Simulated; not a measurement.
# TbBeC: one candidate of a structure search, part 2 of 2

Aim: relax a trial structure of TbBeC and see where it ends.

DFT PBE, scalar-relativistic, plane waves, PAW; 4f electrons in the core of a trivalent norm-conserving potential.

## 4. Final relaxation

The end of the coarse run is made exact in the group found at a tolerance of 0.06 Å and reduced to its primitive cell.

The input, input.yaml:

```yaml
crystal:
  lattice:
    - [3.3631559938, 0.0, 0.0]
    - [-1.6815779969, 2.9125785275, 0.0]
    - [0.0, 0.0, 3.8175069926]
  atoms:
    - { symbol: Tb, position: [0.0, 0.0, 0.5] }
    - { symbol: Be, position: [0.3333333333, 0.6666666667, 0.0] }
    - { symbol: C, position: [0.6666666667, 0.3333333333, 0.0] }
basis:
  ecutwfc: 690
kpoints:
  mp_grid: { grid: [18, 18, 12] }
hamiltonian:
  xc: pbe
  pseudopotentials:
    kind: paw
    paw: { Tb: "pseudopotentials/pbe/nc/lanthanide_3plus/Tb.nc.paw" }
scf:
  occupations: { method: gaussian, width: 0.1 }
output:
  forces: true
  stress: true
  eigenvalues: true
relax:
  adjacent_minimum: "off"
  f_tol: 0.01
  max_steps: 80
  cell: { stress_tol: 0.05 }
```

Command:

```
$ dft run input.yaml --threads 1 --pin off --max-ram 2560MiB --backend cpu --events-out ev --progress --plain --runs-dir out
```

What it wrote (excerpt; [...] marks lines left out):

```text
Warning: RAYON_NUM_THREADS=1 ignored (pool sized by the plan → 1); use --threads N
Tb: read from a norm-conserving record beside PAW files; such a site has no one-centre terms, and under a hybrid no exact exchange with its core (scaled_semilocal), whatever hamiltonian.pseudopotentials.frozen_core_exchange says
[...]
Pseudopotentials: kind: paw
Pseudopotential: Tb, nc, valence charge 11, recommended cutoff 680.284656 eV (normal), <dir>
Pseudopotential: Be, paw, valence charge 2, recommended cutoff 420 eV (normal), Be.paw
Pseudopotential: C, paw, valence charge 4, recommended cutoff 420 eV (normal), C.paw
Functional definition: PBE
[...]
Crystal: 3 atoms, lattice volume = 37.394 Å³
Basis set: ecut = 690 eV, 1511 PW (Γ), exchange–correlation on 60×60×72 points (8 copies of the dense FFT grid, shifted against one another)
[...]
--- Stress (GPa, compression-positive) ---
       -0.003481       0.000000       0.000000
        0.000000      -0.003481       0.000000
        0.000000       0.000000      -0.002030
  P = ⅓ Tr σ = -0.0030 GPa (-0.030 kbar)
--- Band table (eV; the first three rows and the last of 259) ---
  k-point 0: bands = ["-32.6175", "-9.4879", "-8.9863", "-8.9863", "0.7296", "10.8672", "10.8672", "10.9190", "11.0042", "15.5812", "16.5419", "16.5419", "17.8487"]
[...]
--- Relaxed structure (3 steps of the walk, 2 accepted, 1 SCFs on fresh bases) ---
  F+E_penalty+E_count = -1504.82093100 eV   max|allowed force component| = 4.503e-16 eV/Å   (the final SCF, on the basis selected at the relaxed cell)
  cell:  # Å, volume = 37.4777 Å³
    - [3.3638338177323694, -1.6141284260911642e-35, 0.0]
    - [-1.6819169088661847, 2.913165540265425, 0.0]
    - [0.0, 0.0, 3.824485162991132]
  atoms:
    - { symbol: Tb, position: [1.138105269395733e-35, 3.673587064207761e-36, 0.5] }
    - { symbol: Be, position: [0.3333333333333333, 0.6666666666666666, 0.0] }
    - { symbol: C, position: [0.6666666666666666, 0.3333333333333333, 0.0] }
```

Wall time 99 s (1 thread of Arm Neoverse V2, shared host); peak memory 0.57 GiB.

The steps of the relaxation:

```
step  E - E(step 1) (eV/cell)  largest force component (eV/Å)  pressure (GPa)  volume (Å³)
   1                   0.0000                          0.0000            0.30        37.39
   2                   0.0001                          0.0000           -0.37        37.58
   3                  -0.0001                          0.0000            0.00        37.48
   4                  -0.0001                          0.0000            0.00        37.48
```

Step 1 is the start. Step 4 repeats the geometry before it on a plane-wave basis chosen anew for that cell, so its energy need not be comparable with the rows above. Step 2 was tried and not accepted.

|  | before | after | change |
| --- | --- | --- | --- |
| a (Å) | 3.363 | 3.364 | 0.0 % |
| b (Å) | 3.363 | 3.364 | 0.0 % |
| c (Å) | 3.818 | 3.824 | +0.2 % |
| volume (Å³/atom) | 12.46 | 12.49 | +0.2 % |
| shortest distance (Å) | 1.942 | 1.942 | 0.0 % |
| space group (0.01 Å) | P-6m2 | P-6m2 | same |

Forces and stress were held to the start's 12 operations: a distortion of lower symmetry was not tested.

## 5. What came out

What follows sums up all 2 parts. Changes of volume or cell count from the first structure of part 1.

| quantity | value |
| --- | --- |
| symmetry at the end (tolerance 0.05 Å) | space group P-6m2 (No. 187) |
| conventional cell | a = 3.364 Å, b = 3.364 Å, c = 3.824 Å, α = 90.00°, β = 90.00°, γ = 120.00° |
| volume | 12.49 Å³/atom |
| energy over the elements | -0.22 eV/atom |
| gap on the mesh | none (metal) |

**Reading.** The space group P-6m2 (No. 187) is kept, and the volume per atom shrinks by 10.8 % from the first guess. A negative formation energy is needed for stability but isn't enough; other structures and compounds were not set against it here. No finished test with a distortion of lower symmetry is shown, so the end may be a saddle point. Spin-orbit coupling is left out for Tb. The lanthanide's 4f electrons sit in the core of its potential, so it is trivalent by construction and shows no f bands or moments.

